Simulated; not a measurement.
# Ta2Se3: normal modes, part 2 of 3

Aim: for Ta2Se3, relax the cell and get the zone-centre phonons.

DFT PBEsol, scalar-relativistic, plane waves, PAW. Earlier steps stand in the parts before.

## Step 3: Relaxing cell and atoms

Changes to input.yaml since step 2:

```diff
@@ -19,3 +19,3 @@
 kpoints:
-  mp_grid: { grid: [4, 6, 2] }
+  mp_grid: { grid: [6, 10, 4] }
 hamiltonian:
@@ -28 +28,6 @@
   eigenvalues: true
+relax:
+  adjacent_minimum: "off"
+  f_tol: 0.005
+  max_steps: 80
+  cell: { stress_tol: 0.05 }
```

Command:

```sh
dft run input.yaml --threads 2 --pin off --max-ram 5120MiB --backend cpu --events-out ev --progress --plain --runs-dir out
```

Standard output:

```text
Warning: RAYON_NUM_THREADS=2 ignored (pool sized by the plan → 2); use --threads N
Engine: dft, aarch64-unknown-linux-gnu
Pseudopotentials: kind: paw
Pseudopotential: Ta, paw, valence charge 13, recommended cutoff 420 eV (normal), Ta.paw
Pseudopotential: Se, paw, valence charge 16, recommended cutoff 420 eV (normal), Se.paw
Functional definition: PBEsol
  exchange = pbesol_x
  correlation = pbesol_c
Crystal: 10 atoms, lattice volume = 203.815 Å³
Basis set: ecut = 420 eV, 4001 PW (Γ), exchange–correlation on 90×48×128 points (8 copies of the dense FFT grid, shifted against one another)
Bands: 89, of which v1, the nominal top of the filled ones, is band 74 counted from 1 (73 counted from 0)
Symmetry: 4 space group operations
Space group: P21/m (ITA 11), of the structure as read, at distance tolerance 5.9e-5 Å
k-points: 84 of 240
Non-local potential: Ta, projectors of the file, l = 0: 3, l = 1: 2, l = 2: 2, l = 3: 1
Non-local potential: Se, projectors of the file, l = 0: 2, l = 1: 2, l = 2: 3, l = 3: 1
PAW form: soft (Blöchl's): semilocal exchange-correlation on the pseudo side does not see the compensation charge
PAW frozen core: Ta, regenerated for the run's functional, and the local potential with it (the file was generated under x = pbe(κ = 0.804, μ = 0.2195149727645171), c = pbe(β = 0.06672455060314922))
PAW frozen core: Se, regenerated for the run's functional, and the local potential with it (the file was generated under x = pbe(κ = 0.804, μ = 0.2195149727645171), c = pbe(β = 0.06672455060314922))
PAW one-centre angular grid: Ta, 590 points (default); XC on 64 Gauss nodes
PAW one-centre angular grid: Se, 590 points (default); XC on 64 Gauss nodes
Initial density: superposition of atomic densities (neutral atoms: chi_scale 0, normalization atom), corrected by the library's trained network
Initial wavefunctions: pseudopotential atomic-orbital guess
Functional: x = pbesol(κ = 0.804, μ = 0.12345679012345678), c = pbesol(β = 0.046)
SCF iter   1: F=—  HF=-71779.069319 eV  |F-HF|=—  |Δ(HF+E_count)|=         —  Δρ=4.86e-3  dr2=9.35e-2  ethr=1.77e-3  ⟨swp⟩=5.5  Hψ=28463  notcnv=0  defer=12
preconditioner: auto → LDOS  [metal: Δε(μ)=0.004 eV  Ē_g=8.221 eV  σ=0.100 eV  W_gap=0.02  n_scr=56 (ndim 8)  ℏωp=19.5 eV  f_vac=0.016  D(μ)=4.15/eV (n_scr^D=18)  β→1.0]
SCF iter   2: F=—  HF=-71779.067423 eV  |F-HF|=—  |Δ(HF+E_count)|=   1.90e-3  Δρ=2.60e-3  dr2=3.29e-2  ethr=6.32e-5  ⟨swp⟩=2.5  Hψ=14908  notcnv=0  defer=592
SCF iter   3: F=—  HF=-71779.058869 eV  |F-HF|=—  |Δ(HF+E_count)|=   8.55e-3  Δρ=4.68e-4  dr2=8.85e-4  ethr=2.23e-5  ⟨swp⟩=2.0  Hψ=12668  notcnv=0  defer=592
SCF iter   4: F=—  HF=-71779.058692 eV  |F-HF|=—  |Δ(HF+E_count)|=   1.77e-4  Δρ=9.90e-5  dr2=3.58e-5  ethr=5.98e-7  ⟨swp⟩=2.0  Hψ=12666  notcnv=0  defer=592
SCF iter   5: F=—  HF=-71779.058805 eV  |F-HF|=—  |Δ(HF+E_count)|=   1.14e-4  Δρ=2.36e-5  dr2=1.54e-6  ethr=2.42e-8  ⟨swp⟩=2.0  Hψ=9285  notcnv=0  defer=519
SCF iter   6: F=—  HF=-71779.058805 eV  |F-HF|=—  |Δ(HF+E_count)|=   3.77e-8  Δρ=8.59e-6  dr2=2.04e-7  ethr=6.76e-11  ⟨swp⟩=9.8  Hψ=36049  notcnv=0
SCF iter   7: F=-71779.058805 eV  HF=-71779.058805 eV  |F-HF|=4.45e-9  |Δ(HF+E_count)|=   1.63e-9  Δρ=2.75e-6  dr2=1.49e-8  ethr=6.76e-11  ⟨swp⟩=4.0  Hψ=22658  notcnv=0
SCF 1 converged in 7 iterations: F = -71779.058805 eV  dr2 = 1.49e-8
relax step   1: F+E_penalty+E_count = -71779.05880524 eV  Δ(F+E_penalty+E_count) = +0.000e0 eV  max|allowed force component| = 2.699e-1 eV/Å  Δτ_max = 0.0000 Å  P = -3.515 GPa  Ω = 203.815 Å³  (7 SCF iters, dr2 threshold 1.00e-7 eV, accepted)
Crystal: 10 atoms, lattice volume = 179.906 Å³
Basis set: ecut = 420 eV, 3511 PW (Γ), exchange–correlation on 90×48×128 points (8 copies of the dense FFT grid, shifted against one another)
Initial density: handed on by an earlier stage of this run
Initial wavefunctions: those handed on with the density
iter 1 solved again at ethr=2.81e-3 eV; its pass at ethr=3.10e-3 eV (dr2=4.15e0 eV) is discarded
SCF iter   1: F=—  HF=-71779.542963 eV  |F-HF|=—  |Δ(HF+E_count)|=         —  Δρ=2.39e-2  dr2=4.14e0  ethr=2.81e-3  ⟨swp⟩=1.3  Hψ=33788  notcnv=0
preconditioner: auto → Kerker (q_TF=auto, 2.641 Å⁻¹)  [metal: Δε(μ)=0.024 eV  Ē_g=8.566 eV  σ=0.100 eV  W_gap=0.13  n_scr=56 (ndim 8)  ℏωp=20.7 eV  f_vac=0.001  D(μ)=3.08/eV (n_scr^D=12)]
SCF iter   2: F=—  HF=-71779.129040 eV  |F-HF|=—  |Δ(HF+E_count)|=   4.14e-1  Δρ=1.39e-2  dr2=1.74e0  ethr=2.80e-3  ⟨swp⟩=2.0  Hψ=8704  notcnv=0
SCF iter   3: F=—  HF=-71778.842216 eV  |F-HF|=—  |Δ(HF+E_count)|=   2.87e-1  Δρ=3.21e-3  dr2=8.50e-2  ethr=1.18e-3  ⟨swp⟩=2.7  Hψ=10401  notcnv=0
SCF iter   4: F=—  HF=-71778.829959 eV  |F-HF|=—  |Δ(HF+E_count)|=   1.23e-2  Δρ=1.82e-3  dr2=1.67e-2  ethr=5.74e-5  ⟨swp⟩=2.0  Hψ=10846  notcnv=0  defer=19
SCF iter   5: F=—  HF=-71778.825548 eV  |F-HF|=—  |Δ(HF+E_count)|=   4.41e-3  Δρ=6.89e-4  dr2=2.30e-3  ethr=1.13e-5  ⟨swp⟩=2.0  Hψ=10978  notcnv=0  defer=19
SCF iter   6: F=—  HF=-71778.825478 eV  |F-HF|=—  |Δ(HF+E_count)|=   6.99e-5  Δρ=2.01e-4  dr2=3.09e-4  ethr=1.56e-6  ⟨swp⟩=2.0  Hψ=12681  notcnv=0  defer=19
SCF iter   7: F=—  HF=-71778.825549 eV  |F-HF|=—  |Δ(HF+E_count)|=   7.11e-5  Δρ=8.15e-5  dr2=2.60e-5  ethr=2.09e-7  ⟨swp⟩=2.0  Hψ=12663  notcnv=0  defer=19
SCF iter   8: F=—  HF=-71778.825537 eV  |F-HF|=—  |Δ(HF+E_count)|=   1.21e-5  Δρ=4.84e-5  dr2=1.15e-5  ethr=1.76e-8  ⟨swp⟩=2.0  Hψ=12605  notcnv=0  defer=19
SCF iter   9: F=—  HF=-71778.825536 eV  |F-HF|=—  |Δ(HF+E_count)|=   8.75e-7  Δρ=1.36e-5  dr2=1.01e-6  ethr=7.78e-9  ⟨swp⟩=2.0  Hψ=8626  notcnv=0  defer=19
SCF iter  10: F=-71778.825536 eV  HF=-71778.825536 eV  |F-HF|=4.34e-8  |Δ(HF+E_count)|=   1.01e-7  Δρ=3.82e-6  dr2=6.92e-8  ethr=6.76e-10  ⟨swp⟩=9.0  Hψ=28494  notcnv=0
SCF 2 converged in 10 iterations: F = -71778.825536 eV  dr2 = 6.92e-8
relax step   2: F+E_penalty+E_count = -71778.82553614 eV  Δ(F+E_penalty+E_count) = +2.333e-1 eV  max|allowed force component| = 4.719e-1 eV/Å  Δτ_max = 0.1721 Å  P = +7.478 GPa  Ω = 179.906 Å³  energy of the carried Pulay correction = +5.018e-3 eV  (10 SCF iters, dr2 threshold 1.00e-6 eV, rejected (line search))
Crystal: 10 atoms, lattice volume = 195.948 Å³
Basis set: ecut = 420 eV, 3819 PW (Γ), exchange–correlation on 90×48×128 points (8 copies of the dense FFT grid, shifted against one another)
iter 1 solved again at ethr=1.43e-3 eV; its pass at ethr=3.10e-3 eV (dr2=2.11e0 eV) is discarded
SCF iter   1: F=—  HF=-71779.582707 eV  |F-HF|=—  |Δ(HF+E_count)|=         —  Δρ=1.62e-2  dr2=2.11e0  ethr=1.43e-3  ⟨swp⟩=1.1  Hψ=34070  notcnv=0
preconditioner: auto → LDOS  [metal: Δε(μ)=0.009 eV  Ē_g=8.563 eV  σ=0.100 eV  W_gap=0.05  n_scr=56 (ndim 8)  ℏωp=19.9 eV  f_vac=0.015  D(μ)=3.97/eV (n_scr^D=14)  β→1.0]
SCF iter   2: F=—  HF=-71779.516347 eV  |F-HF|=—  |Δ(HF+E_count)|=   6.64e-2  Δρ=1.52e-2  dr2=1.57e0  ethr=1.42e-3  ⟨swp⟩=4.2  Hψ=13804  notcnv=0  defer=12
SCF iter   3: F=—  HF=-71779.195293 eV  |F-HF|=—  |Δ(HF+E_count)|=   3.21e-1  Δρ=1.39e-3  dr2=2.58e-3  ethr=1.06e-3  ⟨swp⟩=2.1  Hψ=10565  notcnv=0  defer=693
SCF iter   4: F=—  HF=-71779.195184 eV  |F-HF|=—  |Δ(HF+E_count)|=   1.09e-4  Δρ=4.20e-4  dr2=7.01e-4  ethr=1.74e-6  ⟨swp⟩=2.0  Hψ=12674  notcnv=0  defer=694
SCF iter   5: F=—  HF=-71779.195037 eV  |F-HF|=—  |Δ(HF+E_count)|=   1.47e-4  Δρ=1.22e-4  dr2=6.33e-5  ethr=4.74e-7  ⟨swp⟩=2.0  Hψ=12667  notcnv=0  defer=694
SCF iter   6: F=—  HF=-71779.195050 eV  |F-HF|=—  |Δ(HF+E_count)|=   1.34e-5  Δρ=3.54e-5  dr2=2.42e-6  ethr=4.28e-8  ⟨swp⟩=2.0  Hψ=9527  notcnv=0  defer=694
SCF iter   7: F=—  HF=-71779.195146 eV  |F-HF|=—  |Δ(HF+E_count)|=   9.62e-5  Δρ=1.04e-5  dr2=1.71e-7  ethr=1.63e-9  ⟨swp⟩=2.0  Hψ=12751  notcnv=0  defer=699
SCF iter   8: F=—  HF=-71779.195146 eV  |F-HF|=—  |Δ(HF+E_count)|=   5.42e-8  Δρ=2.98e-6  dr2=1.26e-8  ethr=1.16e-10  ⟨swp⟩=2.0  Hψ=9127  notcnv=0  defer=699
SCF iter   9: F=—  HF=-71779.195146 eV  |F-HF|=—  |Δ(HF+E_count)|=   4.58e-9  Δρ=7.86e-7  dr2=9.23e-10  ethr=8.51e-12  ⟨swp⟩=2.0  Hψ=12665  notcnv=0  defer=699
SCF iter  10: F=-71779.195146 eV  HF=-71779.195146 eV  |F-HF|=4.37e-11  |Δ(HF+E_count)|=  2.91e-11  Δρ=1.99e-7  dr2=7.03e-11  ethr=1.00e-12  ⟨swp⟩=11.2  Hψ=34762  notcnv=0
SCF 3 converged in 10 iterations: F = -71779.195146 eV  dr2 = 7.03e-11
relax step   3: F+E_penalty+E_count = -71779.19514641 eV  Δ(F+E_penalty+E_count) = -1.363e-1 eV  max|allowed force component| = 1.725e-1 eV/Å  Δτ_max = 0.0555 Å  P = -0.775 GPa  Ω = 195.948 Å³  energy of the carried Pulay correction = +1.585e-3 eV  (10 SCF iters, accepted)
[... 13 lines left out ...]
relax step   4: F+E_penalty+E_count = -71779.13888793 eV  Δ(F+E_penalty+E_count) = +5.626e-2 eV  max|allowed force component| = 7.115e-1 eV/Å  Δτ_max = 0.1000 Å  P = -0.007 GPa  Ω = 192.697 Å³  energy of the carried Pulay correction = +2.258e-3 eV  (8 SCF iters, dr2 threshold 1.00e-6 eV, rejected (line search))
[... 20 lines left out ...]
relax step   5: F+E_penalty+E_count = -71779.21143486 eV  Δ(F+E_penalty+E_count) = -1.629e-2 eV  max|allowed force component| = 4.640e-2 eV/Å  Δτ_max = 0.0257 Å  P = -0.003 GPa  Ω = 193.595 Å³  energy of the carried Pulay correction = +2.071e-3 eV  (13 SCF iters, accepted)
[... 11 lines left out ...]
relax step   6: F+E_penalty+E_count = -71779.21197624 eV  Δ(F+E_penalty+E_count) = -5.414e-4 eV  max|allowed force component| = 1.677e-2 eV/Å  Δτ_max = 0.0116 Å  P = -0.010 GPa  Ω = 193.597 Å³  energy of the carried Pulay correction = +2.070e-3 eV  (6 SCF iters, dr2 threshold 1.35e-7 eV, accepted)
[... 10 lines left out ...]
relax step   7: F+E_penalty+E_count = -71779.21206698 eV  Δ(F+E_penalty+E_count) = -9.074e-5 eV  max|allowed force component| = 2.356e-3 eV/Å  Δτ_max = 0.0029 Å  P = +0.006 GPa  Ω = 193.581 Å³  energy of the carried Pulay correction = +2.074e-3 eV  (6 SCF iters, dr2 threshold 1.76e-8 eV, accepted)
Initial wavefunctions: pseudopotential atomic-orbital guess (no wavefunctions were taken with the density)
iter 1 solved again at ethr=7.92e-9 eV; its pass at ethr=3.10e-3 eV (dr2=1.17e-5 eV) is discarded
SCF iter   1: F=—  HF=-71779.210179 eV  |F-HF|=—  |Δ(HF+E_count)|=         —  Δρ=5.56e-5  dr2=7.11e-7  ethr=7.92e-9  ⟨swp⟩=4.0  Hψ=52084  notcnv=0
preconditioner: auto → LDOS  [metal: Δε(μ)=0.008 eV  Ē_g=8.459 eV  σ=0.100 eV  W_gap=0.05  n_scr=56 (ndim 8)  ℏωp=20.0 eV  f_vac=0.010  D(μ)=3.83/eV (n_scr^D=14)  β→1.0]
SCF iter   2: F=—  HF=-71779.210206 eV  |F-HF|=—  |Δ(HF+E_count)|=   2.65e-5  Δρ=8.06e-6  dr2=1.93e-7  ethr=4.80e-10  ⟨swp⟩=2.0  Hψ=13701  notcnv=0
SCF iter   3: F=—  HF=-71779.210205 eV  |F-HF|=—  |Δ(HF+E_count)|=   3.99e-7  Δρ=4.53e-6  dr2=4.77e-8  ethr=1.30e-10  ⟨swp⟩=2.0  Hψ=13366  notcnv=0
SCF iter   4: F=—  HF=-71779.210205 eV  |F-HF|=—  |Δ(HF+E_count)|=   1.92e-8  Δρ=8.35e-7  dr2=5.15e-10  ethr=3.22e-11  ⟨swp⟩=2.0  Hψ=13363  notcnv=0
SCF iter   5: F=-71779.210205 eV  HF=-71779.210205 eV  |F-HF|=1.46e-11  |Δ(HF+E_count)|=  4.80e-10  Δρ=1.63e-7  dr2=3.47e-11  ethr=1.00e-12  ⟨swp⟩=5.6  Hψ=31443  notcnv=0
SCF 8 converged in 5 iterations: F = -71779.210205 eV  dr2 = 3.47e-11
relax step   8: F+E_penalty+E_count = -71779.21020541 eV  Δ(F+E_penalty+E_count) = +1.862e-3 eV  max|allowed force component| = 2.457e-3 eV/Å  Δτ_max = 0.0000 Å  P = +0.000 GPa  Ω = 193.581 Å³  stress off target by 2.27e-3 GPa  SCF on the basis re-selected at this cell (its energy is not comparable with the rows above)  (5 SCF iters)
basis re-selected at this cell: Δ(F+E_penalty+E_count) = +1.862e-3 eV, ΔP = -0.006 GPa vs the last step (what re-selecting the basis moved, of the pressure what is left beyond the Pulay correction that the steps carried, after the strain that the cell walked since its last selection, with what the two solves' SCF thresholds leave and, on support functions, any second-order correction that the steps lacked; it is no measure of the basis error at this ecutwfc). This SCF's stress stands 2.27e-3 GPa from its target on what of the cell is left free (relax.cell.stress_tol is 5.00e-2 GPa) and its largest allowed force component is 2.46e-3 eV/Å (relax.f_tol is 5.00e-3 eV/Å): within both
SCF converged after 5 iterations
Free energy (F): -71779.210205 eV
Harris-Foulkes:  -71779.210205 eV  (|F-HF|=1.46e-11)
Internal energy: -71779.191079 eV  (E = F + TS)
E sigma→0 (E₀):  -71779.200642 eV
Entropy (-TS):   -0.019126 eV (-1.913 meV/atom)
Fermi energy:    14.402540 eV
--- Per-component energies (eV) ---
  E_band       = -2470.204569
  E_kinetic    = 2188.929241
  E_local      = -15615.363563  (includes V_loc(G=0)·N_el)
  E_nonlocal   = -3484.572449
  E_hartree    = 7505.499721
  E_xc         = -1494.516860
  E_vxc        = -1412.724310  (∫ρ·V_xc dr)
  E_paw        = -44299.393522  (= ΣΔE_a)
  E_vpaw       = 842.530211  (= ΣTr[D̂ρ^β])
  E_aug_tail   = -0.002997  (compensation charges beyond the density's cutoff)
  E_ewald      = -16586.675939
  E_core_change = 6.905288  (= ΣΔE_core)
  E_smearing   = -0.019126  (= −TS)
  E_closure    = 0.000000  (closes the sum)
  Σ components = -71779.210205   (vs F -71779.210205, Δ=0.00e0)
--- Forces (eV/Å), atoms counted from 1 ---
  atom   1  Ta    -0.00071098     0.00000000     0.00026392
  atom   2  Ta     0.00071098    -0.00000000    -0.00026392
  atom   3  Ta    -0.00118717    -0.00000000     0.00011911
  atom   4  Ta     0.00118717     0.00000000    -0.00011911
  atom   5  Se    -0.00042614     0.00000000    -0.00036547
  atom   6  Se     0.00042614    -0.00000000     0.00036547
  atom   7  Se     0.00103945     0.00000000     0.00025666
  atom   8  Se    -0.00103945    -0.00000000    -0.00025666
  atom   9  Se    -0.00070892     0.00000000     0.00245673
  atom  10  Se     0.00070892    -0.00000000    -0.00245673
  max |Σ_I F_I| component: 1.08e-19 eV/Å
--- Stress (GPa, compression-positive) ---
       -0.000340       0.000000      -0.001590
        0.000000      -0.000644       0.000000
       -0.001590       0.000000       0.001303
  P = ⅓ Tr σ = 0.0001 GPa (0.001 kbar)
--- Band table (eV; the first three rows and the last of 84) ---
  k-point 0: bands = ["-53.8819", "-53.8429", "-53.8419", "-53.8196", "-34.0980", "-34.0969", "-34.0922", "-34.0919", "-34.0868", "-34.0866", "-34.0847", "-34.0842", "-34.0797", "-34.0797", "-33.8828", "-33.8820", "-33.8761", "-33.8759", "-33.8631", "-33.8630", "-33.8567", "-33.8566", "-33.8532", "-33.8532", "-33.5166", "-33.5162", "-33.5092", "-33.5092", "-33.4961", "-33.4958", "-33.4949", "-33.4935", "-33.4875", "-33.4860", "-20.6364", "-20.5763", "-20.5007", "-20.4377", "-20.3924", "-20.3864", "-20.3598", "-20.3111", "-20.2868", "-20.2652", "-20.2294", "-20.1866", "-1.0997", "0.1715", "0.2407", "0.4302", "0.6895", "1.0278", "7.2657", "7.4478", "8.1420", "8.3036", "9.1369", "9.4192", "9.9524", "10.7953", "11.0753", "11.0981", "11.2620", "11.7199", "11.7974", "12.1008", "12.1824", "12.5314", "12.6314", "13.2306", "13.3414", "13.4052", "13.7843", "13.9488", "14.7437", "14.9007", "14.9124", "15.3777", "15.5117", "16.9950", "17.0469", "17.1185", "17.1300", "17.2899", "17.4933", "17.7103", "18.1591", "18.2537", "18.3098"]
  k-point 1: bands = ["-53.8819", "-53.8439", "-53.8408", "-53.8196", "-34.0980", "-34.0969", "-34.0922", "-34.0919", "-34.0868", "-34.0866", "-34.0847", "-34.0842", "-34.0797", "-34.0797", "-33.8828", "-33.8820", "-33.8761", "-33.8759", "-33.8631", "-33.8630", "-33.8567", "-33.8566", "-33.8532", "-33.8532", "-33.5166", "-33.5162", "-33.5092", "-33.5092", "-33.4961", "-33.4958", "-33.4949", "-33.4935", "-33.4875", "-33.4860", "-20.6351", "-20.5887", "-20.4779", "-20.4375", "-20.3982", "-20.3868", "-20.3679", "-20.3115", "-20.2860", "-20.2657", "-20.2271", "-20.1865", "-1.0057", "-0.2570", "0.4200", "0.4727", "0.8369", "1.0277", "7.1441", "7.3119", "7.7832", "8.7387", "9.3537", "9.5098", "10.2238", "10.9419", "11.0551", "11.0819", "11.1891", "11.5464", "11.8272", "12.0483", "12.1717", "12.2132", "12.6062", "12.7649", "13.2541", "13.6115", "13.7097", "14.2086", "14.7272", "14.9588", "14.9898", "15.1887", "15.7933", "16.7455", "16.7897", "16.9498", "17.3309", "17.5477", "17.5716", "17.9365", "18.1940", "18.3755", "18.6047"]
  k-point 2: bands = ["-53.8819", "-53.8445", "-53.8403", "-53.8197", "-34.0980", "-34.0969", "-34.0922", "-34.0919", "-34.0868", "-34.0866", "-34.0847", "-34.0842", "-34.0797", "-34.0797", "-33.8828", "-33.8820", "-33.8761", "-33.8759", "-33.8631", "-33.8630", "-33.8567", "-33.8566", "-33.8532", "-33.8532", "-33.5166", "-33.5162", "-33.5092", "-33.5092", "-33.4961", "-33.4958", "-33.4949", "-33.4935", "-33.4875", "-33.4860", "-20.6333", "-20.5987", "-20.4488", "-20.4372", "-20.4150", "-20.3873", "-20.3737", "-20.3119", "-20.2852", "-20.2663", "-20.2249", "-20.1865", "-0.8150", "-0.5890", "0.4140", "0.5123", "0.9810", "1.0272", "6.9865", "7.1297", "7.9903", "8.4520", "9.5232", "10.2465", "10.4305", "10.8913", "11.0372", "11.0656", "11.1195", "11.3488", "11.8242", "11.8560", "11.9126", "12.2459", "12.4103", "12.6948", "13.1983", "13.4477", "13.8909", "14.3874", "14.7103", "14.8645", "15.0282", "15.1267", "16.1904", "16.4902", "16.8487", "17.0477", "17.0732", "17.5780", "17.7866", "17.8084", "18.2980", "18.3262", "18.8162"]
  k-point 83: bands = ["-53.8562", "-53.8562", "-53.8246", "-53.8246", "-34.0984", "-34.0984", "-34.0891", "-34.0891", "-34.0876", "-34.0876", "-34.0845", "-34.0845", "-34.0792", "-34.0792", "-33.8824", "-33.8824", "-33.8759", "-33.8759", "-33.8637", "-33.8637", "-33.8574", "-33.8574", "-33.8500", "-33.8500", "-33.5171", "-33.5171", "-33.5079", "-33.5079", "-33.4952", "-33.4952", "-33.4931", "-33.4931", "-33.4874", "-33.4874", "-20.6629", "-20.6629", "-20.5959", "-20.5959", "-20.4279", "-20.4279", "-20.3352", "-20.3352", "-20.2815", "-20.2815", "-20.2629", "-20.2629", "0.6599", "0.6599", "0.8803", "0.8803", "1.3214", "1.3214", "7.2808", "7.2808", "7.8608", "7.8608", "8.9211", "8.9211", "9.8247", "9.8247", "10.2384", "10.2384", "10.6284", "10.6284", "10.9070", "10.9070", "11.1912", "11.1912", "11.9164", "11.9164", "12.4417", "12.4417", "13.6217", "13.6217", "15.5129", "15.5129", "16.3049", "16.3049", "16.9076", "16.9076", "17.4600", "17.4600", "17.7212", "17.7212", "18.0971", "18.0971", "18.4497", "18.4497", "18.9171"]
--- Relaxed structure (7 steps of the walk, 5 accepted, 1 SCFs on fresh bases) ---
  F+E_penalty+E_count = -71779.21020541 eV   max|allowed force component| = 2.457e-3 eV/Å   (the final SCF, on the basis selected at the relaxed cell)
  cell:  # Å, volume = 193.5805 Å³
    - [6.50567251815733, -7.440483523949576e-18, 0.033508958825915605]
    - [-3.847996526701338e-18, 3.3580042825839937, 1.0237375199678873e-17]
    - [-2.2283441230016208, 2.9443499738476995e-17, 8.849635210649312]
  atoms:
    - { symbol: Ta, position: [0.1125377357428123, 0.7500000000000001, 0.6354342456723984] }
    - { symbol: Ta, position: [0.8874622642571877, 0.25000000000000006, 0.36456575432760174] }
    - { symbol: Ta, position: [0.31675649466033423, 0.7500000000000001, 0.001640124712819631] }
    - { symbol: Ta, position: [0.6832435053396659, 0.25000000000000006, 0.9983598752871802] }
    - { symbol: Se, position: [0.7234516062214504, 0.7500000000000001, 0.5146686858060838] }
    - { symbol: Se, position: [0.27654839377854956, 0.25000000000000006, 0.4853313141939161] }
    - { symbol: Se, position: [0.9781549207654734, 0.7500000000000001, 0.15705944345982195] }
    - { symbol: Se, position: [0.021845079234526832, 0.25000000000000006, 0.8429405565401781] }
    - { symbol: Se, position: [0.47874534778119193, 0.25000000000000006, 0.20749162167890867] }
    - { symbol: Se, position: [0.5212546522188082, 0.7500000000000001, 0.7925083783210913] }
```

Wall time 6 min (2 threads of Arm Neoverse V2, shared host); peak memory 1.3 GiB.

Step by step:

| step | energy from step 1 (eV/cell) | largest force component (eV/Å) | pressure (GPa) | volume (Å³) |
| --- | --- | --- | --- | --- |
| 1 | 0.0000 | 0.2699 | -3.52 | 203.81 |
| 2 | 0.2333 | 0.4719 | 7.48 | 179.91 |
| 3 | -0.1363 | 0.1725 | -0.78 | 195.95 |
| 4 | -0.0801 | 0.7115 | -0.01 | 192.70 |
| 5 | -0.1526 | 0.0464 | 0.00 | 193.60 |
| 6 | -0.1532 | 0.0168 | -0.01 | 193.60 |
| 7 | -0.1533 | 0.0024 | 0.01 | 193.58 |
| 8 | -0.1514 | 0.0025 | 0.00 | 193.58 |

Step 1 is the start. Step 8 repeats the geometry before it on a plane-wave basis chosen anew for that cell, so its energy need not be comparable with the rows above. Steps 2, 4 were tried and not accepted.

|  | before | after | change |
| --- | --- | --- | --- |
| a (Å) | 6.624 | 6.506 | -1.8 % |
| b (Å) | 3.426 | 3.358 | -2.0 % |
| c (Å) | 9.276 | 9.126 | -1.6 % |
| β (°) | 104.45 | 103.84 | -0.6 % |
| volume (Å³/atom) | 20.38 | 19.36 | -5.0 % |
| shortest distance (Å) | 2.515 | 2.508 | -0.3 % |
| space group (0.01 Å) | P2_1/m | P2_1/m | same |

Forces and stress were held to the start's 4 operations: a distortion of lower symmetry was not tested.

(Part 2 of 3 ends here.)
